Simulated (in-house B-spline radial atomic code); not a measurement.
# Pa⁸⁸⁺: starting-point dependence of G0W0 and RPA

G0W0 and RPA are one-shot methods. How much does the choice of start matter for Pa⁸⁸⁺?

Program: an in-house B-spline radial atomic code, version 1. Level of theory: RPA, second order, AC-SOSEX and G0W0 (contour deformation) on a non-relativistic mean field, all electrons; no spin-orbit coupling, Breit or QED terms. These are calculated values, not measurements, unless marked.

## (1) Starting point

```
element               : protactinium (Z = 91)
charge                : +88
electrons             : 3
configuration         : [He] 2s1
next ion, run as well : 1s2
Hamiltonian           : non-relativistic, point nucleus
starts                : Hartree-Fock, PBE, HSE06, BHandHLYP, PBEsol
```

The outer shells:

Pa88+
```
[He] core
2s [↑ ]
```

## (2) Run with the Hartree-Fock start

Input settings:

```ini
Z = 91
electrons = 3.0
configuration = [He] 2s1
hamiltonian = nr
method = hf
lmax = 9
spin_polarised = True
box_radius = 1.38
intervals = 46
```

Launch:

```console
$ python run_gw.py task.json out
```

One command runs all members of the session, one after another, from task.json.

Main fields of the result record, rounded:

```text
status: converged
energies [hartree]:
  mean_field: -9223.404988
  exx_total: -9223.404988
  exchange: -65.33830618
  rpa: -0.36274108
  rpa_summed: -0.36258496
  direct_second_order: -0.39953967
  second_order_exchange: 0.34661802
  sosex: 0.31022369
rpa_by_multipole [hartree]: [-0.0288276, -0.315902, -0.0121992, -0.00328013, -0.00122538, -0.000554635, -0.000284677, -0.000159438, -9.46076e-05, -5.77883e-05]
polarisability [bohr^3: independent particles, RPA]: [0.000126749, 9.84109e-05]
gap [hartree]: 18.18886
levels [hartree]:
  - {"name": "2s up", "occ": 1, "e": -999.1695, "sx": -15.44177, "vxc": -15.44177, "sc": -0.4844795, "z": 0.9881759, "qp": -999.654, "tail": -9.775579e-05}
  - {"name": "1s down", "occ": 1, "e": -4064.958, "sx": -56.63314, "vxc": -56.63314, "sc": 0.07701434, "z": 0.9998708, "qp": -4064.881, "tail": -0.0001196198}
  - {"name": "1s up", "occ": 1, "e": -4066.913, "sx": -58.6017, "vxc": -58.6017, "sc": 0.3623522, "z": 0.980905, "qp": -4066.551, "tail": -0.0001170361}
  - {"name": "2s down", "occ": 0, "e": -985.6804, "sx": -1.932336, "vxc": -1.932336, "sc": -0.6781267, "z": 0.9780913, "qp": -986.3586, "tail": -9.728814e-05}
ion_energies [hartree]:
  mean_field: -8224.236015
  exx_total: -8224.236015
  exchange: -56.65295863
  rpa: -0.092568423
  rpa_summed: -0.09246698
  direct_second_order: -0.092827679
  second_order_exchange: 0.046414451
  sosex: 0.046285215
```

It took 1.3 s on 1 thread, shared host.

In the record, exx_total is the Hartree-Fock functional on the start's orbitals, rpa_summed the RPA energy up to lmax and rpa the same with the tail beyond it, gap the smallest same-spin excitation energy of the start. For a level, e is the start's value, sx and sc the exchange and correlation self-energies, vxc the start's own term, z the quasi-particle weight, and qp = e + sx − vxc + sc + tail. Deeper levels of weight under 0.85 meet poles of the self-energy and are not shown.

G0W0 moves 2s↑ down by 13.2 eV, to -27202.0 eV.

The largest part of the RPA energy comes from multipole 1 (87 % of the sum).

## (3) Run with the PBE start

Settings: those of step 2 with these lines changed.

```diff
@@ -4,3 +4,3 @@
 hamiltonian = nr
-method = hf
+method = pbe,pbe
 lmax = 9
```

From the record:

```text
status: converged
energies [hartree]:
  mean_field: -9222.54741
  exx_total: -9223.402817
  exchange: -65.32621863
  rpa: -0.69564821
  rpa_summed: -0.69549211
  direct_second_order: -0.91882461
  second_order_exchange: 0.8655816
  sosex: 0.64315844
rpa_by_multipole [hartree]: [-0.0290306, -0.648518, -0.0122743, -0.00329025, -0.00122755, -0.000555174, -0.000284802, -0.000159449, -9.45974e-05, -5.77831e-05]
polarisability [bohr^3: independent particles, RPA]: [0.000349439, 0.00019316]
gap [hartree]: 6.494145
levels [hartree]:
  - {"name": "2s up", "occ": 1, "e": -994.221, "sx": -15.45738, "vxc": -10.50754, "sc": -0.7565888, "z": 0.9657669, "qp": -999.9275, "tail": -9.589723e-05}
  - {"name": "1s down", "occ": 1, "e": -4043.703, "sx": -56.6204, "vxc": -35.36426, "sc": 0.08105457, "z": 0.9998601, "qp": -4064.879, "tail": -0.0001226181}
  - {"name": "1s up", "occ": 1, "e": -4044.674, "sx": -58.57466, "vxc": -36.33441, "sc": -0.1222113, "z": 0.9868227, "qp": -4067.036, "tail": -0.0001210695}
  - {"name": "2s down", "occ": 0, "e": -989.6953, "sx": -1.957239, "vxc": -5.987153, "sc": -1.360946, "z": 0.8985045, "qp": -987.0266, "tail": -0.0003441918}
ion_energies [hartree]:
  mean_field: -8223.104655
  exx_total: -8224.234452
  exchange: -56.64026563
  rpa: -0.093078891
  rpa_summed: -0.092977461
  direct_second_order: -0.093341658
  second_order_exchange: 0.046671457
  sosex: 0.046540452
```

Wall time 1.5 s (1 thread, shared host).

The 2s↑ level moves from -27054.1 to -27209.4 eV (weight 0.97).

## (4) Run with the HSE06 start

Settings: those of step 3 with these lines changed.

```diff
@@ -4,3 +4,3 @@
 hamiltonian = nr
-method = pbe,pbe
+method = hse06
 lmax = 9
```

From the record:

```text
status: converged
energies [hartree]:
  mean_field: -9222.836298
  exx_total: -9223.4037
  exchange: -65.32913738
  rpa: -0.55157567
  rpa_summed: -0.55141961
  direct_second_order: -0.6710895
  second_order_exchange: 0.61792874
  sosex: 0.49901558
rpa_by_multipole [hartree]: [-0.028981, -0.504517, -0.0122553, -0.00328762, -0.00122692, -0.000554957, -0.000284709, -0.000159401, -9.45724e-05, -5.77704e-05]
polarisability [bohr^3: independent particles, RPA]: [0.000243141, 0.000155832]
gap [hartree]: 9.370107
levels [hartree]:
  - {"name": "2s up", "occ": 1, "e": -995.4439, "sx": -15.45357, "vxc": -11.72718, "sc": -0.6718342, "z": 0.9748413, "qp": -999.8422, "tail": -0.0001391124}
  - {"name": "1s down", "occ": 1, "e": -4049.024, "sx": -56.62352, "vxc": -40.68812, "sc": 0.07989284, "z": 0.9998629, "qp": -4064.88, "tail": -0.0001231086}
  - {"name": "1s up", "occ": 1, "e": -4050.242, "sx": -58.58119, "vxc": -41.90919, "sc": -0.2935961, "z": 0.9602298, "qp": -4067.208, "tail": -0.0001371653}
  - {"name": "2s down", "occ": 0, "e": -988.7098, "sx": -1.95103, "vxc": -4.989077, "sc": -1.09244, "z": 0.9374865, "qp": -986.7644, "tail": -0.0001493522}
ion_energies [hartree]:
  mean_field: -8223.460554
  exx_total: -8224.235083
  exchange: -56.64338077
  rpa: -0.092951518
  rpa_summed: -0.092850086
  direct_second_order: -0.093213408
  second_order_exchange: 0.046607328
  sosex: 0.046476765
```

Run time: 1.5 s. Hardware: 1 thread, shared host.

G0W0 moves 2s↑ down by 120 eV, to -27207.1 eV.

## (5) Run with the BHandHLYP start

Settings: those of step 4 with these lines changed.

```diff
@@ -4,3 +4,3 @@
 hamiltonian = nr
-method = hse06
+method = bhandhlyp
 lmax = 9
```

From the record:

```text
status: converged
energies [hartree]:
  mean_field: -9223.365592
  exx_total: -9223.404516
  exchange: -65.33381832
  rpa: -0.46189921
  rpa_summed: -0.46174306
  direct_second_order: -0.5353184
  second_order_exchange: 0.48223823
  sosex: 0.40932555
rpa_by_multipole [hartree]: [-0.0289268, -0.414916, -0.0122369, -0.00328536, -0.0012266, -0.000555018, -0.000284821, -0.000159501, -9.46375e-05, -5.78034e-05]
polarisability [bohr^3: independent particles, RPA]: [0.000184881, 0.000129833]
gap [hartree]: 12.3729
levels [hartree]:
  - {"name": "2s up", "occ": 1, "e": -996.7358, "sx": -15.45003, "vxc": -13.01599, "sc": -0.5960428, "z": 0.9810803, "qp": -999.766, "tail": -0.0001072217}
  - {"name": "1s down", "occ": 1, "e": -4054.495, "sx": -56.62806, "vxc": -46.16537, "sc": 0.07913636, "z": 0.9998657, "qp": -4064.879, "tail": -0.0001194467}
  - {"name": "2s down", "occ": 0, "e": -987.9255, "sx": -1.941712, "vxc": -4.190099, "sc": -0.9070502, "z": 0.958457, "qp": -986.5842, "tail": -0.0001060255}
ion_energies [hartree]:
  mean_field: -8224.042004
  exx_total: -8224.235687
  exchange: -56.64821555
  rpa: -0.092822112
  rpa_summed: -0.092720674
  direct_second_order: -0.093083098
  second_order_exchange: 0.04654218
  sosex: 0.046412079
```

Wall time 1.4 s (1 thread, shared host).

G0W0 moves 2s↑ down by 82.5 eV, to -27205.0 eV.

## (6) Run with the PBEsol start

Settings: those of step 5 with these lines changed.

```diff
@@ -4,3 +4,3 @@
 hamiltonian = nr
-method = bhandhlyp
+method = pbesol
 lmax = 9
```

From the record:

```text
status: converged
energies [hartree]:
  mean_field: -9219.813902
  exx_total: -9223.402778
  exchange: -65.31742433
  rpa: -0.69304141
  rpa_summed: -0.69288529
  direct_second_order: -0.91400561
  second_order_exchange: 0.86076393
  sosex: 0.64055022
rpa_by_multipole [hartree]: [-0.0290261, -0.645914, -0.0122748, -0.0032904, -0.00122761, -0.000555205, -0.00028482, -0.00015946, -9.46051e-05, -5.77888e-05]
polarisability [bohr^3: independent particles, RPA]: [0.000347526, 0.000192612]
gap [hartree]: 6.532183
levels [hartree]:
  - {"name": "2s up", "occ": 1, "e": -993.9691, "sx": -15.45528, "vxc": -10.25291, "sc": -0.7462931, "z": 0.9667162, "qp": -999.9179, "tail": -9.59892e-05}
  - {"name": "1s down", "occ": 1, "e": -4042.595, "sx": -56.61304, "vxc": -34.24193, "sc": 0.08117482, "z": 0.9998598, "qp": -4064.885, "tail": -0.0001225401}
  - {"name": "1s up", "occ": 1, "e": -4043.533, "sx": -58.56652, "vxc": -35.17997, "sc": -0.1089508, "z": 0.988283, "qp": -4067.028, "tail": -0.0001211492}
  - {"name": "2s down", "occ": 0, "e": -989.3784, "sx": -1.955585, "vxc": -5.66464, "sc": -1.318416, "z": 0.9043908, "qp": -986.988, "tail": -0.0002745535}
ion_energies [hartree]:
  mean_field: -8220.716113
  exx_total: -8224.23443
  exchange: -56.63293318
  rpa: -0.09307729
  rpa_summed: -0.092975851
  direct_second_order: -0.093340073
  second_order_exchange: 0.046670664
  sosex: 0.046539652
```

It took 1.3 s on 1 thread, shared host.

The 2s↑ level moves from -27047.3 to -27209.2 eV (weight 0.97).

## (7) All runs in one table

```
       start  level  mean field (eV)  G0W0 (eV)  weight  RPA (hartree)  RPA+SOSEX (hartree)  α RPA (bohr³)   time  miss (eV)
Hartree-Fock    2s↑         -27188.8   -27202.0   0.988       -0.36274             -0.05252      9.841e-05  1.3 s      -4770
         PBE    2s↑         -27054.1   -27209.4   0.966       -0.69565             -0.05249      0.0001932  1.5 s      -4762
       HSE06    2s↑         -27087.4   -27207.1   0.975       -0.55158             -0.05256      0.0001558  1.5 s      -4765
   BHandHLYP    2s↑         -27122.6   -27205.0   0.981       -0.46190             -0.05257      0.0001298  1.4 s      -4767
      PBEsol    2s↑         -27047.3   -27209.2   0.967       -0.69304             -0.05249      0.0001926  1.3 s      -4762
```

The miss is the G0W0 removal energy (the level with its sign changed) less the tabulated theoretical ionisation energy, 31972 eV. Times are single runs on a shared host.

Energy to remove one electron as a difference of total energies (eV), each species on its own start:

| start | mean field | HF functional | RPA | RPA+SOSEX | second order |
| --- | --- | --- | --- | --- | --- |
| Hartree-Fock | 27189 | 27189 | 27196 | 27189 | 27189 |
| PBE | 27196 | 27189 | 27205 | 27189 | 27189 |
| HSE06 | 27194 | 27189 | 27201 | 27189 | 27189 |
| BHandHLYP | 27193 | 27189 | 27199 | 27189 | 27189 |
| PBEsol | 27187 | 27189 | 27205 | 27189 | 27189 |

## (8) What came out

| quantity | value |
| --- | --- |
| highest level, mean field (range over the runs) | -27188.8 to -27047.3 eV |
| highest level, G0W0 (range over the runs) | -27209.4 to -27202.0 eV |
| RPA correlation energy | -0.6956 to -0.3627 hartree |
| RPA+SOSEX | -0.0526 to -0.0525 hartree |
| tabulated theoretical ionisation energy (2s shell) | 31972 eV (NIST Atomic Spectra Database, ionization energies) |
| G0W0 removal energy less that value | -4770 to -4762 eV |

**Reading.** The starts spread the highest level over 142 eV; after G0W0 7.4 eV remain, 5.3 % of that. Starts without exact exchange bind the level too weakly, through self-interaction, and G0W0 pulls it down by 155 to 162 eV. RPA gives the most correlation on PBE and the least on Hartree-Fock (48 % apart); over the runs it loosely follows the gap of the start, as smaller excitation energies give more correlation. The tabulated theoretical ionisation energy is 31972 eV. G0W0 is off by about -4765 eV (-15 %) in every run shown, whatever the start. Relativity, left out here, binds an s electron more tightly: it works in the direction of closing this gap. Read as a removal energy, the bare PBE level is off by -4917 eV (-15 %). As differences of total energies the mean miss over the starts is 4780 eV for mean field, 4770 eV for RPA, 4783 eV for RPA+SOSEX. For so heavy an element the non-relativistic levels are a model, not the real atom's.
